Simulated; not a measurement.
# SiO₂ with one O vacancy: a line through an energy map, part 3 of 3

Aim: follow the energy of SiO₂ with one O vacancy (17 atoms in the cell, cell charge +2) along one coordinate, shift of O14 across the path, along a normal, with the other held at path of O14 from its site (0) to the vacancy (1), 2.635 Å = 0.000.

DFT PBE+D3(BJ), scalar-relativistic, plane waves, PAW.

## (12) Variant: basis.precision f64, xc r2scan, eigensolver.kind davidson, n_extra_bands 1

Input file input.yaml:

```yaml
crystal:
  lattice:
    - [-2.4573906087, 4.2563253884, 0.0]
    - [0.0, 0.0, 5.4210324304]
    - [7.3721718262, 4.2563253883, 0.0]
  atoms:
    - { symbol: Si, position: [0.7669799462, 0.6666666667, 0.2330200538] }
    - { symbol: Si, position: [0.2669799462, 0.6666666667, 0.7330200538] }
    - { symbol: Si, position: [0.9660401075, 0.3333333333, 0.5] }
    - { symbol: Si, position: [0.4660401075, 0.3333333333, 0.0] }
    - { symbol: Si, position: [0.2669799462, 0.0, 0.2669799462] }
    - { symbol: Si, position: [0.7669799462, 0.0, 0.7669799462] }
    - { symbol: O, position: [0.2730030153, 0.2203350802, 0.1370425925] }
    - { symbol: O, position: [0.7730030153, 0.2203350802, 0.6370425925] }
    - { symbol: O, position: [0.0690623811, 0.8870017469, 0.7949771961] }
    - { symbol: O, position: [0.6579346037, 0.5536684135, 0.0679802114] }
    - { symbol: O, position: [0.1579346037, 0.5536684135, 0.5679802114] }
    - { symbol: O, position: [0.0690623811, 0.7796649198, 0.2050228039] }
    - { symbol: O, position: [0.5690623811, 0.7796649198, 0.7050228039] }
    - { symbol: O, position: [0.1683826527, 0.074586963, 0.4681563781] }
    - { symbol: O, position: [0.6579346037, 0.1129982531, 0.9320197886] }
    - { symbol: O, position: [0.7730030153, 0.4463315865, 0.3629574075] }
    - { symbol: O, position: [0.2730030153, 0.4463315865, 0.8629574075] }
total_charge: 2
basis:
  ecutwfc: 420
  precision: f64
kpoints:
  mp_grid: { grid: [4, 4, 2] }
hamiltonian:
  xc: r2scan
  pseudopotentials: { kind: paw, paw: { folder: soft_1 } }
  dispersion: d3bj
scf:
  occupations: { method: gaussian, width: 0.05 }
  eigensolver: { kind: davidson }
  n_extra_bands: 1
output:
  forces: true
  eigenvalues: true
  stress: true
```

Command:

```bash
$ dft run input.yaml --threads 4 --pin off --max-ram 8192MiB --backend cpu --events-out ev --progress --plain --runs-dir out
```

Standard output, cut to the lines that bear on the results:

```text
Warning: basis.ecutwfc = 420 eV is below the records' recommended 500 eV, and the density's cutoff is lower with it unless basis.ecutrho_ratio is high enough to keep the records' density cutoff: compare with a run at a higher cutoff
Warning: the engine holds no damping parameters fitted to this dispersion correction and functional, so the run takes those fitted to r2scan beside the three-body term, which d3bj leaves out (hamiltonian.dispersion, under Limitations)
Warning: RAYON_NUM_THREADS=4 ignored (pool sized by the plan → 4); use --threads N
scf.n_extra_bands = 1 over 44 filled bands (N_el = 88.0): the run solves 45 bands
[...]
Pseudopotentials: kind: paw
[...]
--- Forces (eV/Å), atoms counted from 1 ---
  atom   1  Si    -1.46196906     0.50106657    -2.83527094
  atom   2  Si    -0.03895730    -0.17788841    -0.07262592
  atom   3  Si     1.22615234     2.30913950    -0.45553048
  atom   4  Si    -1.76665961    -1.10043152    -0.31399253
  atom   5  Si     3.31599756    -0.95224645     1.57085786
  atom   6  Si    -0.09065472     0.08029564    -0.06559823
  atom   7  O      1.47674444     1.11976668    -1.25460384
  atom   8  O     -0.24048870    -0.11716943    -0.04042564
[...]
--- Stress (GPa, compression-positive) ---
       -6.189834      -1.333693      -1.912571
       -1.333694      -3.083127       2.198458
       -1.912573       2.198463      -4.222740
  P = ⅓ Tr σ = -4.4986 GPa (-44.986 kbar)
--- Band table (eV; the first three rows and the last of 20) ---
[...]
```

Wall time 21 s (4 threads of Arm Neoverse V2, shared host); peak memory 0.89 GiB.

```csv
run,ending,energy change,pressure (GPa),gap (eV),force (eV/Å),cycles,time
step 11,converged,-,-0.2,0.00,4.25,13,8.8 s
variant,converged,not comparable,-4.5,0.00,4.73,16,21 s
```

Total energies don't compare across a change of functional; the pressure goes from -0.2 to -4.5 GPa and the largest force goes from 4.25 to 4.73 eV/Å. The cutoff is under what these potentials recommend, as the log warns, so basis error is mixed in.

## (13) Point (0.000, 0.500 Å)

Input file input.yaml:

```yaml
crystal:
  lattice:
    - [-2.4573906087, 4.2563253884, 0.0]
    - [0.0, 0.0, 5.4210324304]
    - [7.3721718262, 4.2563253883, 0.0]
  atoms:
    - { symbol: Si, position: [0.7669799462, 0.6666666667, 0.2330200538] }
    - { symbol: Si, position: [0.2669799462, 0.6666666667, 0.7330200538] }
    - { symbol: Si, position: [0.9660401075, 0.3333333333, 0.5] }
    - { symbol: Si, position: [0.4660401075, 0.3333333333, 0.0] }
    - { symbol: Si, position: [0.2669799462, 0.0, 0.2669799462] }
    - { symbol: Si, position: [0.7669799462, 0.0, 0.7669799462] }
    - { symbol: O, position: [0.2730030153, 0.2203350802, 0.1370425925] }
    - { symbol: O, position: [0.7730030153, 0.2203350802, 0.6370425925] }
    - { symbol: O, position: [0.0690623811, 0.8870017469, 0.7949771961] }
    - { symbol: O, position: [0.6579346037, 0.5536684135, 0.0679802114] }
    - { symbol: O, position: [0.1579346037, 0.5536684135, 0.5679802114] }
    - { symbol: O, position: [0.0690623811, 0.7796649198, 0.2050228039] }
    - { symbol: O, position: [0.5690623811, 0.7796649198, 0.7050228039] }
    - { symbol: O, position: [0.1718653357, 0.0617831996, 0.480201908] }
    - { symbol: O, position: [0.6579346037, 0.1129982531, 0.9320197886] }
    - { symbol: O, position: [0.7730030153, 0.4463315865, 0.3629574075] }
    - { symbol: O, position: [0.2730030153, 0.4463315865, 0.8629574075] }
total_charge: 2
basis:
  ecutwfc: 420
kpoints:
  mp_grid: { grid: [4, 4, 2] }
hamiltonian:
  xc: pbe
  pseudopotentials: { kind: paw, paw: { folder: soft_1 } }
  dispersion: d3bj
scf:
  occupations: { method: gaussian, width: 0.05 }
output:
  forces: true
  stress: true
  eigenvalues: true
  write_density: true
  write_potential: true
  elf: true
  volumetric_format: npy
```

Command:

```bash
$ dft run input.yaml --threads 4 --pin off --max-ram 8192MiB --backend cpu --events-out ev --progress --plain --runs-dir out
```

Standard output, cut to the lines that bear on the results:

```text
Warning: RAYON_NUM_THREADS=4 ignored (pool sized by the plan → 4); use --threads N
[...]
[... 4 set-up lines as earlier in the session ...]
[...]
Crystal: 17 atoms, lattice volume = 226.804 Å³
[...]
  atom   5  Si     3.07950200    -0.07341998     0.97432567
  atom   6  Si    -0.05246940     0.07393155    -0.12644869
  atom   7  O      1.69019505     0.80153236    -1.03909289
  atom   8  O     -0.05004407    -0.37448721     0.14062076
[...]
--- Stress (GPa, compression-positive) ---
       -2.193159      -1.253956      -2.275614
       -1.253953       0.678117       2.846636
       -2.275613       2.846649      -0.379189
  P = ⅓ Tr σ = -0.6314 GPa (-6.314 kbar)
--- Band table (eV; the first three rows and the last of 20) ---
[...]
```

It took 8.1 s on 4 threads of Arm Neoverse V2, shared host; peak memory 0.68 GiB.

## (14) Results

What follows sums up all 3 parts.

```
shift of O14 across the path, along a normal (Å)  step  energy (eV)  slope (eV per Å)  largest force on an atom (eV/Å)
                                          −0.500     3          1.2              −4.5                             7.18
                                          −0.375     4          0.7              −3.6                             4.84
                                          −0.250     5         0.34              −2.6                             3.07
                                          −0.125     6         0.09              −1.4                             2.78
                                           0.000     7          0.0              −0.1                             2.71
                                           0.125     8         0.07               1.2                             2.96
                                           0.250    10         0.30               2.5                             3.40
                                           0.375    11          0.7               3.7                             4.25
                                           0.500    13          1.2               4.7                             5.05
```

Energies count from the lowest point of the line. Slopes come from the forces (and the stress, where the cell changes), not from differences of energies.

```csv
run,outcome
"step 9, run with ecutwfc 25.7 Ry, lower_state_search light (against step 8)",+39.4 meV/atom
"step 12, run with basis.precision f64, xc r2scan, eigensolver.kind davidson, n_extra_bands 1 (against step 11)",converged; the pressure goes from -0.2 to -4.5 GPa; the largest force goes from 4.25 to 4.73 eV/Å
```

In words: Along the line the energy is lowest at 0.000 Å. The highest point computed, at −0.500 Å, lies 1.2 eV above the lowest. This is one cut through a surface in two coordinates; the map's lowest point lies off it. The cell is charged and small, and no correction for images or background is made. The final runs have no spin polarisation, so no magnetic state was tried and one may lie lower.

These are semilocal Kohn-Sham gaps, which aren't the measured quantity. Such gaps usually fall short of the measured ones. In a charged cell the pressure and stress hold a term of the neutralising background, so they aren't those of the solid.
